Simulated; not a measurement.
# C₃H₉Cl₂GaOSi: one molecule under many settings, part 2 of 2

Gaussian basis; the settings change from run to run. The steps go on from the part before.

## (9) r2SCANh/def2-SVP

Set apart from the defaults: D3(BJ) dispersion.

File in.yaml:

```yaml
crystal:
  periodic: [false, false, false]
  atoms:
    - {symbol: C, position_ang: [0.690151, 1.510530, -1.460513]}
    - {symbol: Si, position_ang: [0.106718, 0.166039, -0.311354]}
    - {symbol: C, position_ang: [1.348849, -1.225224, -0.221927]}
    - {symbol: C, position_ang: [-1.558748, -0.491947, -0.840156]}
    - {symbol: O, position_ang: [-0.035241, 0.865657, 1.187994]}
    - {symbol: Ga, position_ang: [-0.510565, 0.307511, 2.773547]}
    - {symbol: Cl, position_ang: [-0.508449, 1.652138, 4.402876]}
    - {symbol: Cl, position_ang: [-1.093673, -1.710993, 3.091737]}
    - {symbol: H, position_ang: [0.810904, 1.130901, -2.478927]}
    - {symbol: H, position_ang: [-0.025826, 2.335556, -1.490099]}
    - {symbol: H, position_ang: [1.652307, 1.912231, -1.133321]}
    - {symbol: H, position_ang: [1.016832, -2.006846, 0.467252]}
    - {symbol: H, position_ang: [1.489801, -1.687770, -1.202877]}
    - {symbol: H, position_ang: [2.322717, -0.862755, 0.117948]}
    - {symbol: H, position_ang: [-1.911806, -1.268313, -0.155530]}
    - {symbol: H, position_ang: [-2.306996, 0.304757, -0.866502]}
    - {symbol: H, position_ang: [-1.505977, -0.932075, -1.839950]}
basis:
  gaussian: {orbitals: def2-SVP}
hamiltonian: {xc: {name: r2SCANh}, dispersion: d3bj}
```

Launch:

```console
> dft run in.yaml --threads 4 --pin off --events-out ev --progress --plain --max-ram 66560MiB --backend cpu
```

What it wrote, shortened:

```text
Warning: the engine holds no damping parameters fitted to this dispersion correction and functional, so the run takes those fitted to r2scanh beside the three-body term, which d3bj leaves out (hamiltonian.dispersion, under Limitations)
Functional definition: r2SCANh
  name "r2SCANh"
  cite "Bursch, Neugebauer, Ehlert & Grimme, J. Chem. Phys. 156, 134105 (2022) doi:10.1063/5.0086040"
  cite "Furness, Kaplan, Ning, Perdew & Sun, J. Phys. Chem. Lett. 11, 8208 (2020) doi:10.1021/acs.jpclett.0c02405"
  cite "Furness, Kaplan, Ning, Perdew & Sun, J. Phys. Chem. Lett. 11, 9248 (2020) doi:10.1021/acs.jpclett.0c03077"
  parent r2scan
[...]
1839 factors; integrals over basis functions are off by at most 1.5e-3 eV
[...]
mean field -90585.27108944 eV, -3328.9473116349 hartree, gradient 4.9e-5 eV, S^2 0.000000; 0 other end points of the search recorded, 0 dependent functions left out
reference -90585.27110214 eV, -3328.9473121017 hartree; 57, 57 occupied and 130, 130 virtual orbitals, 1839 factors
Total energy: -90585.44012364 eV, -3328.9535235272 hartree
```

It took 6 s on 4 threads of AMD EPYC 7R13, shared host; peak memory 0.73 GiB.

## (10) B97/cc-pVTZ-DK

Options: atoms shaken by 0.08 Å.

File in.yaml:

```yaml
crystal:
  periodic: [false, false, false]
  atoms:
    - {symbol: C, position_ang: [0.701977, 1.535021, -1.336577]}
    - {symbol: Si, position_ang: [0.124595, 0.183233, -0.237589]}
    - {symbol: C, position_ang: [1.378390, -1.210173, -0.370670]}
    - {symbol: C, position_ang: [-1.543908, -0.507650, -0.826494]}
    - {symbol: O, position_ang: [-0.054429, 0.729110, 1.234945]}
    - {symbol: Ga, position_ang: [-0.543493, 0.373479, 2.624394]}
    - {symbol: Cl, position_ang: [-0.404305, 1.560381, 4.465832]}
    - {symbol: Cl, position_ang: [-1.249681, -1.792120, 3.153849]}
    - {symbol: H, position_ang: [0.859878, 1.173694, -2.466865]}
    - {symbol: H, position_ang: [-0.036288, 2.297544, -1.549047]}
    - {symbol: H, position_ang: [1.776780, 1.803546, -1.010896]}
    - {symbol: H, position_ang: [1.006063, -1.903387, 0.556343]}
    - {symbol: H, position_ang: [1.442781, -1.576162, -1.142154]}
    - {symbol: H, position_ang: [2.347335, -0.833209, 0.241851]}
    - {symbol: H, position_ang: [-1.883241, -1.387107, -0.184445]}
    - {symbol: H, position_ang: [-2.297123, 0.191777, -0.688346]}
    - {symbol: H, position_ang: [-1.413916, -1.026181, -1.876077]}
basis:
  gaussian: {orbitals: cc-pVTZ-DK}
hamiltonian: {xc: {name: B97}}
output: {forces: true}
```

Launch:

```console
> dft run in.yaml --threads 4 --pin off --events-out ev --progress --plain --max-ram 66560MiB --backend cuda --devices 0, --max-vram 37GiB
```

What it wrote, shortened:

```text
Functional definition: B97
  name "B97"
  cite "Becke, J. Chem. Phys. 107, 8554 (1997) doi:10.1063/1.475007"
[...]
      + integral(e_c_pw_opposite_spin*poly(b97_u_opposite, cos0, cos1, cos2))
2471 factors; their error is unknown
[...]
mean field -91216.44246552 eV, -3352.1424318825 hartree, gradient 2.7e-5 eV, S^2 0.000000; 0 other end points of the search recorded, 0 dependent functions left out
[...]
reference -91216.44250044 eV, -3352.1424331659 hartree; 57, 57 occupied and 334, 334 virtual orbitals, 2471 factors
Total energy: -91216.44250044 eV, -3352.1424331659 hartree
Relativity: scalar
Atom 0 at     0.701977     1.535021    -1.336577 Å, force     1.953607    -0.476793    -2.742950 eV/Å
Atom 1 at     0.124595     0.183233    -0.237589 Å, force    -0.166742    -2.124253    -4.090021 eV/Å
[...]
Atom 7 at    -1.249681    -1.792120     3.153849 Å, force     0.471151     1.659451    -0.481941 eV/Å
Atom 8 at     0.859878     1.173694    -2.466865 Å, force    -0.188526     0.090140     2.331354 eV/Å
Atom 9 at    -0.036288     2.297544    -1.549047 Å, force     0.262417     0.919530     0.668751 eV/Å
Atom 10 at     1.776780     1.803546    -1.010896 Å, force    -1.813728     0.437813    -0.442026 eV/Å
Atom 11 at     1.006063    -1.903387     0.556343 Å, force     0.551737     0.735581    -2.581225 eV/Å
Atom 12 at     1.442781    -1.576162    -1.142154 Å, force     1.773491    -7.131005   -14.068684 eV/Å
Atom 13 at     2.347335    -0.833209     0.241851 Å, force    -1.521659    -0.757880    -2.219657 eV/Å
Atom 14 at    -1.883241    -1.387107    -0.184445 Å, force     0.619063     0.893658    -0.459008 eV/Å
Atom 15 at    -2.297123     0.191777    -0.688346 Å, force    -1.682644     1.464622    -0.628728 eV/Å
Atom 16 at    -1.413916    -1.026181    -1.876077 Å, force    -0.595112     1.527765     1.673429 eV/Å
Dipole moment:     0.139567     0.266826    -0.612398 e Å
```

It took 7 s on 1 × H100 (card shared with other runs) with 4 threads of AMD EPYC 7R13, shared host; peak host memory 1.1 GiB.

Largest force 20.775 eV/Å, dipole 3.28 D.

## (11) All runs side by side

```
            level  charge  multiplicity               geometry  functions  energy (eV)   time
 wB97/aug-cc-pVDZ       0             1                relaxed        290   -90614.934  7.5 s
   BLYP/def2-SVPD       0             1                 scaled        271   -90579.322  6.5 s
   RPA/def2-TZVPD       0             1                relaxed        421   -90531.142  7.5 s
wB97/x2c-TZVPPall       1             2                relaxed        424   -91223.325   28 s
   BHLYP/def2-SVP       0             1                 scaled        187   -90570.974   26 s
  PBE-QIDH/STO-3G       0             1  relaxed, point charge         74   -89524.285  2.3 s
      B97/cc-pVDZ       0             1                 shaken        182   -90600.450    8 s
 r2SCANh/def2-SVP       0             1                relaxed        187   -90585.440    6 s
   B97/cc-pVTZ-DK       0             1                 shaken        391   -91216.443    7 s
```

## (12) Summary of results

This closing draws on all 2 parts.

```
                                         quantity                    value
                                             runs                        9
                                         quickest   PBE-QIDH/STO-3G, 2.3 s
                                          slowest  wB97/x2c-TZVPPall, 28 s
spread of total energies, same state and geometry                  83.8 eV
```

**Reading.** Run time spans a factor of 12, from PBE-QIDH/STO-3G to wB97/x2c-TZVPPall. The jobs differ in tasks and options as well as level. At the PBE0-D4/def2-TZVP geometry and in the same state, runs without warnings or point charges leave forces up to 1.29 eV/Å (wB97/aug-cc-pVDZ), against 20.8 eV/Å where the atoms were moved.
